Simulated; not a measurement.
# AsF (triplet): one geometry, many settings

What do other methods and options give for AsF (triplet) at this geometry, and how long do they take?

Method: the settings change from run to run; program: unnamed code, Gaussian basis.

15 further runs of the same task are left out: 6 that didn't finish, 9 set aside as unsound or not needed. Runs told in other sessions of the task aren't counted.

**1. What is computed**

The geometry is a PBE0/def2-TZVPD stationary point (not a proven minimum) of the parent state, kept for this charge and spin. No spin-orbit coupling is included. The filled d shell of As may be among the frozen orbitals whatever the setting's name suggests.

2 atoms, charge 0, spin multiplicity 3.

Atoms are counted from 1 here; the program's logs count them from 0.

Bond lengths: F1–As2 1.847 Å.

**2. NEVPT2(2,4)/cc-pVDZ**

File in.yaml:

```yaml
crystal:
  periodic: [false, false, false]
  atoms:
    - {symbol: F, position_ang: [0.000000, 0.000000, 0.000000]}
    - {symbol: As, position_ang: [0.000000, 0.000000, 1.847000]}
basis:
  gaussian: {orbitals: cc-pVDZ}
magnetization: {spin_polarized: false, initial_magnetization: 2}
correlation: {method: sc_nevpt2, electrons: all, active_space: {window: {electrons: 2, orbitals: 4}}}
output: {forces: true}
```

Run with:

```console
$ dft run in.yaml --threads 1 --pin off --events-out ev --progress --plain --max-ram 2393MiB
```

Output:

```text
Functional definition: HF
  name "HF"
  cite "Fock, Z. Phys. 61, 126 (1930) doi:10.1007/BF01340294"
  parent pbe
  exchange = exact_x
  correlation = 0
458 factors; integrals over basis functions are off by at most 8.0e-4 eV
mean field evaluation 1: about -63498.9843 eV, gradient 2.5e1 eV
mean field evaluation 2: about -63499.0480 eV, gradient 2.5e1 eV
mean field evaluation 4: about -63500.4581 eV, gradient 1.8e0 eV
mean field evaluation 8: about -63500.4808 eV, gradient 1.6e-1 eV
mean field evaluation 16: about -63500.4810 eV, gradient 1.1e-6 eV
mean field -63500.48104033 eV, -2333.5996360601 hartree, gradient 1.1e-6 eV, S^2 2.000000; 0 other end points of the search recorded, 0 dependent functions left out
reference -63500.48104033 eV, -2333.5996360601 hartree; 22, 20 occupied and 19, 21 virtual orbitals, 458 factors
state -63500.59078757 eV, -2333.6036691968 hartree
state -63500.59078757 eV, -2333.6036691968 hartree; corrected -63508.39762987 eV, -2333.8905653597 hartree
the calculation of the forces begins
Total energy: -63508.39762987 eV, -2333.8905653597 hartree
Atom 0 at     0.000000     0.000000     0.000000 Å, force     0.000000    -0.000000     1.783812 eV/Å
Atom 1 at     0.000000     0.000000     1.847000 Å, force     0.000000     0.000000    -1.783812 eV/Å
Dipole moment:     0.000000    -0.000000     0.478425 e Å
```

Wall time 1.8 s (1 thread of Arm Neoverse V1, shared host).

From the report: 4 determinants; active occupations 1.00, 1.00, 0.00, 0.00.

**3. CCSD on UHF/cc-pVTZ**

File in.yaml:

```yaml
crystal:
  periodic: [false, false, false]
  atoms:
    - {symbol: F, position_ang: [0.000000, 0.000000, 0.000000]}
    - {symbol: As, position_ang: [0.000000, 0.000000, 1.847000]}
basis:
  gaussian: {orbitals: cc-pVTZ}
magnetization: {spin_polarized: true, initial_magnetization: 2}
correlation: {method: ccsd, electrons: outside_noble_gas}
scf: {lower_state_search: off}
```

Launched as before.

Output (excerpt; [...] marks lines left out):

```text
Functional definition: HF
  name "HF"
  cite "Fock, Z. Phys. 61, 126 (1930) doi:10.1007/BF01340294"
  parent pbe
[...]
476 factors; integrals over basis functions are off by at most 9.1e-4 eV
[...]
mean field -63503.64768235 eV, -2333.7160080079 hartree, gradient 1.6e-6 eV, S^2 2.021959; 0 other end points of the search recorded, 0 dependent functions left out
15 core orbitals not correlated: weight in the atoms' cores, before any rotation towards them, 0.999 or more for the frozen orbitals, at most 0.001 for the correlated occupied ones
reference -63503.64768235 eV, -2333.7160080079 hartree; 7, 5 occupied and 51, 53 virtual orbitals, 476 factors
second order -9.40384086 eV of doubles, -0.00000000 eV of singles
cycle   1  -9.34847505 eV  change    5.5e-2 eV  update   8.9e-2
[...]
cycle  11  -9.69760091 eV  change   -2.5e-6 eV  update   7.6e-6
Total energy: -63513.34528326 eV, -2334.0723882681 hartree
Checks for a lower state left out: stability, starts, cluster_reference, orbital_swaps, neighbouring_geometries, increment
```

Run time: 2.4 s. Hardware: 1 thread of Arm Neoverse V1, shared host.

From the report: ⟨S²⟩ of the determinant 2.022 (pure triplet: 2.00); correlation -9.6976 eV; T1 0.021; largest double amplitude 0.06.

**4. MP2 on UHF/6-31G***

File in.yaml:

```yaml
crystal:
  periodic: [false, false, false]
  atoms:
    - {symbol: F, position_ang: [0.000000, 0.000000, 0.000000]}
    - {symbol: As, position_ang: [0.000000, 0.000000, 1.847000]}
basis:
  gaussian: {orbitals: "6-31G*"}
magnetization: {spin_polarized: true, initial_magnetization: 2}
correlation: {method: mp2, electrons: outside_noble_gas}
scf: {lower_state_search: light}
output: {forces: true}
```

The command is unchanged.

Output (excerpt; [...] marks lines left out):

```text
Functional definition: HF
  name "HF"
  cite "Fock, Z. Phys. 61, 126 (1930) doi:10.1007/BF01340294"
  parent pbe
[...]
456 factors; integrals over basis functions are off by at most 7.8e-4 eV
[...]
mean field -63493.31652126 eV, -2333.3363448405 hartree, gradient 1.8e-6 eV, S^2 2.018247; 0 other end points of the search recorded, 0 dependent functions left out
15 core orbitals not correlated: weight in the atoms' cores, before any rotation towards them, 0.999 or more for the frozen orbitals, at most 0.001 for the correlated occupied ones
reference -63493.31652126 eV, -2333.3363448405 hartree; 7, 5 occupied and 28, 30 virtual orbitals, 456 factors
second order -6.67641165 eV of doubles, -0.00000000 eV of singles
[...]
Total energy: -63499.99293291 eV, -2333.5816984432 hartree
Atom 0 at     0.000000     0.000000     0.000000 Å, force    -0.000000     0.000000     2.002671 eV/Å
Atom 1 at     0.000000     0.000000     1.847000 Å, force     0.000000    -0.000000    -2.002671 eV/Å
Dipole moment:     0.000000    -0.000000     0.455256 e Å
```

Wall time 1.5 s (1 thread of Arm Neoverse V1, shared host).

From the report: ⟨S²⟩ of the determinant 2.018 (pure triplet: 2.00).

**5. NEVPT2(8,5)/6-31G**

File in.yaml:

```yaml
crystal:
  periodic: [false, false, false]
  atoms:
    - {symbol: F, position_ang: [0.000000, 0.000000, 0.000000]}
    - {symbol: As, position_ang: [0.000000, 0.000000, 1.847000]}
basis:
  gaussian: {orbitals: 6-31G}
magnetization: {spin_polarized: false, initial_magnetization: 2}
correlation: {method: sc_nevpt2, electrons: outside_noble_gas, active_space: {window: {electrons: 8, orbitals: 5}, states: [{multiplicity: 3, weights: [0.5, 1, 1, 1]}], root: 1}}
```

Same command.

Output (excerpt; [...] marks lines left out):

```text
Functional definition: HF
  name "HF"
  cite "Fock, Z. Phys. 61, 126 (1930) doi:10.1007/BF01340294"
  parent pbe
[...]
570 factors; integrals over basis functions are off by at most 3.7e-8 eV
[...]
mean field -63491.42023000 eV, -2333.2666574222 hartree, gradient 2.9e-6 eV, S^2 2.000000; 0 other end points of the search recorded, 0 dependent functions left out
reference -63491.42023000 eV, -2333.2666574222 hartree; 22, 20 occupied and 16, 18 virtual orbitals, 570 factors
state -63489.08874754 eV, -2333.1809770222 hartree
state -63486.03348987 eV, -2333.0686983738 hartree
state -63486.03348987 eV, -2333.0686983738 hartree
state -63485.96368645 eV, -2333.0661331453 hartree
state -63489.08874754 eV, -2333.1809770222 hartree; corrected -63494.82830121 eV, -2333.3919017292 hartree
state -63486.03348987 eV, -2333.0686983738 hartree; corrected -63488.82668683 eV, -2333.1713464688 hartree
state -63486.03348987 eV, -2333.0686983738 hartree; corrected -63488.82668683 eV, -2333.1713464688 hartree
state -63485.96368645 eV, -2333.0661331453 hartree; corrected -63488.76060255 eV, -2333.1689179161 hartree
WARN: 1 active orbitals are nearly empty or full. The corrections depend on them more than the energy does, and are more stable in an active space without them
Total energy: -63488.82668683 eV, -2333.1713464688 hartree
```

Run time: 1.8 s. Hardware: 1 thread of Arm Neoverse V1, shared host.

From the report: 8 determinants; active occupations (of the averaged states) 2.00, 1.57, 1.57, 1.43, 1.43. The report marks this result as in doubt.

**6. CCSD(T) on ROHF/aug-cc-pVDZ**

File in.yaml:

```yaml
crystal:
  periodic: [false, false, false]
  atoms:
    - {symbol: F, position_ang: [0.000000, 0.000000, 0.000000]}
    - {symbol: As, position_ang: [0.000000, 0.000000, 1.847000]}
basis:
  gaussian: {orbitals: aug-cc-pVDZ, fitting: {mean_field: def2-universal-jkfit}}
magnetization: {spin_polarized: false, initial_magnetization: 2}
correlation: {method: ccsd_t, electrons: valence}
accuracy: high
scf: {lower_state_search: off}
```

Launched as before.

Output (excerpt; [...] marks lines left out):

```text
Functional definition: HF
  name "HF"
  cite "Fock, Z. Phys. 61, 126 (1930) doi:10.1007/BF01340294"
  parent pbe
[...]
343 factors; integrals over basis functions are off by at most 2.2e-1 eV
[...]
mean field -63500.98953380 eV, -2333.6183228507 hartree, gradient 2.0e-8 eV, S^2 2.000000; 0 other end points of the search recorded, 0 dependent functions left out
10 core orbitals not correlated: weight in the atoms' cores, before any rotation towards them, 1.000 or more for the frozen orbitals, at most 0.000 for the correlated occupied ones
reference -63500.98953380 eV, -2333.6183228507 hartree; 12, 10 occupied and 37, 39 virtual orbitals, 343 factors
second order -8.32857467 eV of doubles, -0.07464471 eV of singles
cycle   1  -8.37529402 eV  change    3.0e-2 eV  update   1.0e-1
[...]
cycle  22  -8.71130048 eV  change    1.1e-9 eV  update   1.6e-9
perturbative correction -0.26119869 eV, -0.0095988747 hartree
Total energy: -63509.96203297 eV, -2333.9480561134 hartree
Checks for a lower state left out: stability, starts, cluster_reference, orbital_swaps, neighbouring_geometries, increment
```

Run time: 4.5 s. Hardware: 1 thread of Arm Neoverse V1, shared host.

From the report: correlation -8.9725 eV; T1 0.018; largest double amplitude 0.04.

**7. The runs in one table**

 † marks a result that the program doubts.

| level | correlated | functions | energy (eV) | time |
| --- | --- | --- | --- | --- |
| NEVPT2(2,4)/cc-pVDZ | all | 41 | -63508.3976 | 1.8 s |
| CCSD on UHF/cc-pVTZ | outside noble gas | 73 | -63513.3453 | 2.4 s |
| MP2 on UHF/6-31G* | outside noble gas | 50 | -63499.9929 | 1.5 s |
| NEVPT2(8,5)/6-31G (excited root 1 of an average) † | outside noble gas | 38 | -63488.8267 | 1.8 s |
| CCSD(T) on ROHF/aug-cc-pVDZ | valence | 59 | -63509.9620 | 4.5 s |

**8. Summary of results**

```
quantity                               value
    runs                                   5
quickest            MP2 on UHF/6-31G*, 1.5 s
 slowest  CCSD(T) on ROHF/aug-cc-pVDZ, 4.5 s
```

In words: Total energies in different bases, with other cores or another treatment of relativity can't be set against each other. «valence» and «outside noble gas» are the program's key words; the logs give how many orbitals each freezes, and for Ga to Kr the 3d shell needn't follow the word's plain sense. CCSD(T) on ROHF/aug-cc-pVDZ took 3 times as long as MP2 on UHF/6-31G*; the jobs differ in more than the method.
